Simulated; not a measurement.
# BeAu (P2_13): equation of state

Aim: the bulk modulus of BeAu (P2_13) from energies at several volumes around the relaxed one, with shape and atoms relaxed at each.

Computed with an electronic-structure code (DFT r²SCAN, scalar-relativistic, plane waves, PAW, unless a step's input says otherwise).

### Step 1. The structure to begin with

Symmetry: P2_13, No. 198, cubic system. Conventional cell: a = 4.685 Å, b = 4.685 Å, c = 4.685 Å, α = 90.00°, β = 90.00°, γ = 90.00°. Around Be (site symmetry 3) lie 7 Au at 2.50 to 2.51 Å. Around Au (site symmetry 3) lie 7 Be at 2.50 to 2.51 Å.

As a file:

```xyz
8
Lattice="4.6848 0.0000 0.0000 0.0000 4.6848 0.0000 0.0000 0.0000 4.6848" Properties=species:S:1:pos:R:3 pbc="T T T"
Be    3.9634    3.9634    3.9634
Be    3.0638    0.7214    1.6210
Be    1.6210    3.0638    0.7214
Be    0.7214    1.6210    3.0638
Au    0.7192    0.7192    0.7192
Au    1.6231    3.9655    3.0616
Au    3.0616    1.6231    3.9655
Au    3.9655    3.0616    1.6231
```

This cell comes from an earlier session at r²SCAN: 12.852 Å³/atom at 0.08 GPa, on a 8×8×8 mesh.

Volume factors to run: 0.980, 1.020, 0.960, 1.040.

### Step 2. Scaling the volume by 0.980

File input.yaml:

```yaml
crystal:
  lattice:
    - [4.6533144104, 0.0, 0.0]
    - [0.0, 4.6533144104, 0.0]
    - [0.0, 0.0, 4.6533144104]
  atoms:
    - { symbol: Be, position: [0.8460156877, 0.8460156877, 0.8460156877] }
    - { symbol: Be, position: [0.6539843123, 0.1539843123, 0.3460156877] }
    - { symbol: Be, position: [0.3460156877, 0.6539843123, 0.1539843123] }
    - { symbol: Be, position: [0.1539843123, 0.3460156877, 0.6539843123] }
    - { symbol: Au, position: [0.1535262147, 0.1535262147, 0.1535262147] }
    - { symbol: Au, position: [0.3464737853, 0.8464737853, 0.6535262147] }
    - { symbol: Au, position: [0.6535262147, 0.3464737853, 0.8464737853] }
    - { symbol: Au, position: [0.8464737853, 0.6535262147, 0.3464737853] }
basis:
  ecutwfc: 500
  ecutrho_ratio: 4
kpoints:
  mp_grid: { grid: [8, 8, 8] }
hamiltonian:
  xc: r2scan
scf:
  occupations: { method: gaussian, width: 0.05 }
output:
  forces: true
  stress: true
  eigenvalues: true
relax:
  f_tol: 0.01
  max_steps: 40
```

Launch:

```console
> dft run input.yaml --threads 4 --pin off --max-ram 10240MiB --backend cpu --events-out ev --progress --plain --runs-dir out
```

The program printed, cut to the lines that bear on the results:

```text
Warning: output.stress: scf.convergence.dr2_threshold = 1e-7 eV (the SCF's general default) is looser than the 8e-10 eV advised for a printed stress (1e-10 eV for each atom of the cell: 8). What an SCF threshold leaves in a stress goes as its square root, and in the free energy as the [...]
Warning: RAYON_NUM_THREADS=4 ignored (pool sized by the plan → 4); use --threads N
[...]
Pseudopotentials: kind: paw
Pseudopotential: Be, paw, valence charge 2, recommended cutoff 500 eV (meta_gga), Be.paw
Pseudopotential: Au, paw, valence charge 19, recommended cutoff 500 eV (meta_gga), Au.paw
Functional definition: r2SCAN
[...]
Crystal: 8 atoms, lattice volume = 100.760 Å³
Basis set: ecut = 500 eV, 2517 PW (Γ), exchange–correlation on 144×144×144 points (64 copies of the dense FFT grid, shifted against one another)
Bands: 51, of which v1, the nominal top of the filled ones, is band 42 counted from 1 (41 counted from 0)
Symmetry: 12 space group operations
Space group: P213 (ITA 198), of the structure as read, at distance tolerance 4.7e-5 Å
k-points: 45 of 512 (time reversal used)
[...]
SCF iter   1: F=—  HF=-53028.341521 eV  |F-HF|=—  |Δ(HF+E_count)|=         —  Δρ=1.19e-2  dr2=1.98e-1  dr2_τ=1.10e-1  ethr=1.77e-3  ⟨swp⟩=7.0  Hψ=9430  notcnv=0  defer=25
[...]
relax step   1: F+E_penalty+E_count = -53028.42623566 eV  Δ(F+E_penalty+E_count) = +0.000e0 eV  max|allowed force component| = 7.830e-3 eV/Å  Δτ_max = 0.0000 Å  (6 SCF iters, dr2 threshold 2.50e-6 eV, accepted)
[...]
SCF converged after 2 iterations
Free energy (F): -53028.426237 eV
[...]
E sigma→0 (E₀):  -53028.425066 eV
Entropy (-TS):   -0.002341 eV (-0.293 meV/atom)
Fermi energy:    16.962278 eV
[...]
--- Forces (eV/Å), atoms counted from 1 ---
  atom   1  Be    -0.00108325    -0.00108325    -0.00108325
  atom   2  Be     0.00108325     0.00108325    -0.00108325
  atom   3  Be    -0.00108325     0.00108325     0.00108325
  atom   4  Be     0.00108325    -0.00108325     0.00108325
  atom   5  Au     0.00778611     0.00778611     0.00778611
  atom   6  Au    -0.00778611    -0.00778611     0.00778611
  atom   7  Au     0.00778611    -0.00778611    -0.00778611
  atom   8  Au    -0.00778611     0.00778611    -0.00778611
[...]
--- Stress (GPa, compression-positive) ---
        3.482874      -0.000000       0.000000
       -0.000000       3.482874       0.000000
        0.000000       0.000000       3.482874
  P = ⅓ Tr σ = 3.4829 GPa (34.829 kbar)
--- Band table (eV; the first three rows and the last of 45) ---
[...]
--- Relaxed structure (2 steps of the walk, 2 accepted, 0 SCFs on fresh bases) ---
  F+E_penalty+E_count = -53028.42623670 eV   max|allowed force component| = 7.788e-3 eV/Å
  atoms:
    - { symbol: Be, position: [0.8460156877000001, 0.8460156877000001, 0.8460156877000001] }
    - { symbol: Be, position: [0.6539843123, 0.1539843123, 0.3460156877000001] }
    - { symbol: Be, position: [0.3460156877000001, 0.6539843123, 0.1539843123] }
    - { symbol: Be, position: [0.1539843123, 0.3460156877000001, 0.6539843123] }
    - { symbol: Au, position: [0.15352621470000002, 0.15352621470000002, 0.15352621470000002] }
    - { symbol: Au, position: [0.3464737853, 0.8464737853000001, 0.6535262147] }
    - { symbol: Au, position: [0.6535262147, 0.3464737853, 0.8464737853000001] }
    - { symbol: Au, position: [0.8464737853000001, 0.6535262147, 0.3464737853] }
```

It took 12 s on 4 threads of Intel Xeon 6975P-C (Granite Rapids), shared host; peak memory 0.75 GiB.

The steps of the relaxation:

```csv
step,energy from step 1 (meV/atom),largest force component (eV/Å)
1,0.0,0.008
2,0.0,0.008
```

Step 1 is the start. The run keeps the 12 symmetry operations that it found, so it can't reach a distortion that breaks them.

In short: volume 12.595 Å³/atom, pressure 3.48 GPa, no gap.

### Step 3. At 1.020 of the relaxed volume

Changes to input.yaml since step 2:

```diff
@@ -2,5 +2,5 @@
   lattice:
-    - [4.6533144104, 0.0, 0.0]
-    - [0.0, 4.6533144104, 0.0]
-    - [0.0, 0.0, 4.6533144104]
+    - [4.7157824606, 0.0, 0.0]
+    - [0.0, 4.7157824606, 0.0]
+    - [0.0, 0.0, 4.7157824606]
   atoms:
```

Launch:

```console
> dft run input.yaml --threads 4 --pin off --max-ram 10240MiB --backend cpu --events-out ev --progress --plain --runs-dir out
```

The program printed, cut to the lines that bear on the results:

```text
Warning: output.stress: scf.convergence.dr2_threshold = 1e-7 eV (the SCF's general default) is looser than the 8e-10 eV advised for a printed stress (1e-10 eV for each atom of the cell: 8). What an SCF threshold leaves in a stress goes as its square root, and in the free energy as the [...]
Warning: RAYON_NUM_THREADS=4 ignored (pool sized by the plan → 4); use --threads N
[...]
[... 4 set-up lines as earlier in the session ...]
[...]
Crystal: 8 atoms, lattice volume = 104.872 Å³
Basis set: ecut = 500 eV, 2601 PW (Γ), exchange–correlation on 144×144×144 points (64 copies of the dense FFT grid, shifted against one another)
Bands: 51, of which v1, the nominal top of the filled ones, is band 42 counted from 1 (41 counted from 0)
[... 2 set-up lines as earlier in the session ...]
[...]
  atom   6  Au     0.00324743     0.00324743    -0.00324743
  atom   7  Au    -0.00324743     0.00324743     0.00324743
  atom   8  Au     0.00324743    -0.00324743     0.00324743
[...]
--- Stress (GPa, compression-positive) ---
       -2.943544      -0.000000       0.000000
       -0.000000      -2.943544       0.000000
        0.000000       0.000000      -2.943544
  P = ⅓ Tr σ = -2.9435 GPa (-29.435 kbar)
--- Band table (eV; the first three rows and the last of 45) ---
[...]
--- Relaxed structure (2 steps of the walk, 2 accepted, 0 SCFs on fresh bases) ---
  F+E_penalty+E_count = -53028.42987545 eV   max|allowed force component| = 3.249e-3 eV/Å
  atoms:
    - { symbol: Be, position: [0.8460156877, 0.8460156877, 0.8460156877] }
    - { symbol: Be, position: [0.6539843123, 0.1539843123, 0.3460156877] }
    - { symbol: Be, position: [0.3460156877, 0.6539843123, 0.1539843123] }
    - { symbol: Be, position: [0.1539843123, 0.3460156877, 0.6539843123] }
    - { symbol: Au, position: [0.1535262147, 0.1535262147, 0.1535262147] }
    - { symbol: Au, position: [0.3464737853, 0.8464737853, 0.6535262147] }
    - { symbol: Au, position: [0.6535262147, 0.3464737853, 0.8464737853] }
    - { symbol: Au, position: [0.8464737853, 0.6535262147, 0.3464737853] }
```

Run time: 12 s. Hardware: 4 threads of Intel Xeon 6975P-C (Granite Rapids), shared host; peak memory 0.76 GiB.

The steps of the relaxation:

```csv
step,energy from step 1 (meV/atom),largest force component (eV/Å)
1,0.0,0.003
2,0.0,0.003
```

Step 1 is the start. The run keeps the 12 symmetry operations that it found, so it can't reach a distortion that breaks them.

Result: volume 13.109 Å³/atom, pressure -2.94 GPa, no gap.

### Step 4. Volume × 0.960

Changes to input.yaml since step 3:

```diff
@@ -2,5 +2,5 @@
   lattice:
-    - [4.7157824606, 0.0, 0.0]
-    - [0.0, 4.7157824606, 0.0]
-    - [0.0, 0.0, 4.7157824606]
+    - [4.6214413936, 0.0, 0.0]
+    - [0.0, 4.6214413936, 0.0]
+    - [0.0, 0.0, 4.6214413936]
   atoms:
```

Launch:

```console
> dft run input.yaml --threads 4 --pin off --max-ram 10240MiB --backend cpu --events-out ev --progress --plain --runs-dir out
```

The program printed, cut to the lines that bear on the results:

```text
Warning: output.stress: scf.convergence.dr2_threshold = 1e-7 eV (the SCF's general default) is looser than the 8e-10 eV advised for a printed stress (1e-10 eV for each atom of the cell: 8). What an SCF threshold leaves in a stress goes as its square root, and in the free energy as the [...]
Warning: RAYON_NUM_THREADS=4 ignored (pool sized by the plan → 4); use --threads N
[...]
[... 4 set-up lines as earlier in the session ...]
[...]
Crystal: 8 atoms, lattice volume = 98.703 Å³
Basis set: ecut = 500 eV, 2517 PW (Γ), exchange–correlation on 144×144×144 points (64 copies of the dense FFT grid, shifted against one another)
Bands: 51, of which v1, the nominal top of the filled ones, is band 42 counted from 1 (41 counted from 0)
[... 1 set-up line as earlier in the session ...]
Space group: P213 (ITA 198), of the structure as read, at distance tolerance 4.6e-5 Å
[...]
  atom   8  Au    -0.00915829     0.00915829    -0.00915829
[...]
--- Stress (GPa, compression-positive) ---
        7.298823      -0.000000       0.000000
       -0.000000       7.298823       0.000000
        0.000000      -0.000000       7.298823
  P = ⅓ Tr σ = 7.2988 GPa (72.988 kbar)
--- Band table (eV; the first three rows and the last of 45) ---
[...]
--- Relaxed structure (2 steps of the walk, 2 accepted, 0 SCFs on fresh bases) ---
  F+E_penalty+E_count = -53028.35771177 eV   max|allowed force component| = 9.200e-3 eV/Å
  atoms:
    - { symbol: Be, position: [0.8459877362654383, 0.8459877362654383, 0.8459877362654383] }
    - { symbol: Be, position: [0.6540122637345616, 0.15401226373456156, 0.3459877362654384] }
    - { symbol: Be, position: [0.3459877362654384, 0.6540122637345616, 0.15401226373456156] }
    - { symbol: Be, position: [0.15401226373456156, 0.3459877362654384, 0.6540122637345616] }
    - { symbol: Au, position: [0.1539249120882368, 0.1539249120882368, 0.1539249120882368] }
    - { symbol: Au, position: [0.3460750879117631, 0.8460750879117631, 0.6539249120882369] }
    - { symbol: Au, position: [0.6539249120882369, 0.3460750879117631, 0.8460750879117631] }
    - { symbol: Au, position: [0.8460750879117631, 0.6539249120882369, 0.3460750879117631] }
```

Run time: 13 s. Hardware: 4 threads of Intel Xeon 6975P-C (Granite Rapids), shared host; peak memory 0.75 GiB.

Relaxation path:

```csv
step,energy from step 1 (meV/atom),largest force component (eV/Å)
1,0.0,0.017
2,0.0,0.009
```

Step 1 is the start. The run keeps the 12 symmetry operations that it found, so it can't reach a distortion that breaks them.

In short: volume 12.338 Å³/atom, pressure 7.30 GPa, no gap.

### Step 5. Volume × 1.040

Changes to input.yaml since step 4:

```diff
@@ -2,5 +2,5 @@
   lattice:
-    - [4.6214413936, 0.0, 0.0]
-    - [0.0, 4.6214413936, 0.0]
-    - [0.0, 0.0, 4.6214413936]
+    - [4.7464052827, 0.0, 0.0]
+    - [0.0, 4.7464052827, 0.0]
+    - [0.0, 0.0, 4.7464052827]
   atoms:
```

Launch:

```console
> dft run input.yaml --threads 4 --pin off --max-ram 10240MiB --backend cpu --events-out ev --progress --plain --runs-dir out
```

The program printed, cut to the lines that bear on the results:

```text
Warning: output.stress: scf.convergence.dr2_threshold = 1e-7 eV (the SCF's general default) is looser than the 8e-10 eV advised for a printed stress (1e-10 eV for each atom of the cell: 8). What an SCF threshold leaves in a stress goes as its square root, and in the free energy as the [...]
Warning: RAYON_NUM_THREADS=4 ignored (pool sized by the plan → 4); use --threads N
[...]
[... 4 set-up lines as earlier in the session ...]
[...]
Crystal: 8 atoms, lattice volume = 106.929 Å³
Basis set: ecut = 500 eV, 2721 PW (Γ), exchange–correlation on 144×144×144 points (64 copies of the dense FFT grid, shifted against one another)
Bands: 51, of which v1, the nominal top of the filled ones, is band 42 counted from 1 (41 counted from 0)
[... 2 set-up lines as earlier in the session ...]
[...]
  atom   6  Au     0.00557809     0.00557809    -0.00557809
  atom   7  Au    -0.00557809     0.00557809     0.00557809
  atom   8  Au     0.00557809    -0.00557809     0.00557809
[...]
--- Stress (GPa, compression-positive) ---
       -5.622349      -0.000000       0.000000
       -0.000000      -5.622349      -0.000000
        0.000000       0.000000      -5.622349
  P = ⅓ Tr σ = -5.6223 GPa (-56.223 kbar)
--- Band table (eV; the first three rows and the last of 45) ---
[...]
--- Relaxed structure (2 steps of the walk, 2 accepted, 0 SCFs on fresh bases) ---
  F+E_penalty+E_count = -53028.37451591 eV   max|allowed force component| = 5.576e-3 eV/Å
  atoms:
    - { symbol: Be, position: [0.8460156877, 0.8460156877, 0.8460156877] }
    - { symbol: Be, position: [0.6539843123, 0.1539843123, 0.3460156877] }
    - { symbol: Be, position: [0.3460156877, 0.6539843123, 0.1539843123] }
    - { symbol: Be, position: [0.1539843123, 0.3460156877, 0.6539843123] }
    - { symbol: Au, position: [0.1535262147, 0.1535262147, 0.1535262147] }
    - { symbol: Au, position: [0.3464737853, 0.8464737853, 0.6535262147] }
    - { symbol: Au, position: [0.6535262147, 0.3464737853, 0.8464737853] }
    - { symbol: Au, position: [0.8464737853, 0.6535262147, 0.3464737853] }
```

Run time: 13 s. Hardware: 4 threads of Intel Xeon 6975P-C (Granite Rapids), shared host; peak memory 0.77 GiB.

How the relaxation went:

```csv
step,energy from step 1 (meV/atom),largest force component (eV/Å)
1,0.0,0.006
2,0.0,0.006
```

Step 1 is the start.

This gives: volume 13.366 Å³/atom, pressure -5.62 GPa, no gap.

### Step 6. Energy and pressure against volume

Energies have the smearing extrapolated to zero and count from the lowest point.

```csv
volume (Å³/atom),energy (meV/atom),pressure (GPa),gap (eV)
12.338,11.30,7.30,metal
12.595,2.77,3.48,metal
12.852,0.00,0.08,metal
13.109,2.38,-2.94,metal
13.366,9.33,-5.62,metal
```

volume (Å³/atom), energy (meV/atom) and a bar:
```
    12.34       11.3 ##############################
    12.59        2.8 #######
    12.85        0.0 
    13.11        2.4 ######
    13.37        9.3 #########################
```

### Step 7. Summary of results

```
          quantity           value
                V0  12.857 Å³/atom
                B0         160 GPa
               B0′             4.8
scatter of the fit  0.002 meV/atom
```

What this shows: The fitted minimum lies at 12.86 Å³/atom, and the bulk modulus is 160 GPa. One per cent of compression takes about 1.6 GPa. These are values at 0 K without zero-point motion. Spin–orbit coupling is left out, though the cell holds Au; in elements this heavy it can shift levels and gaps by tenths of an eV.
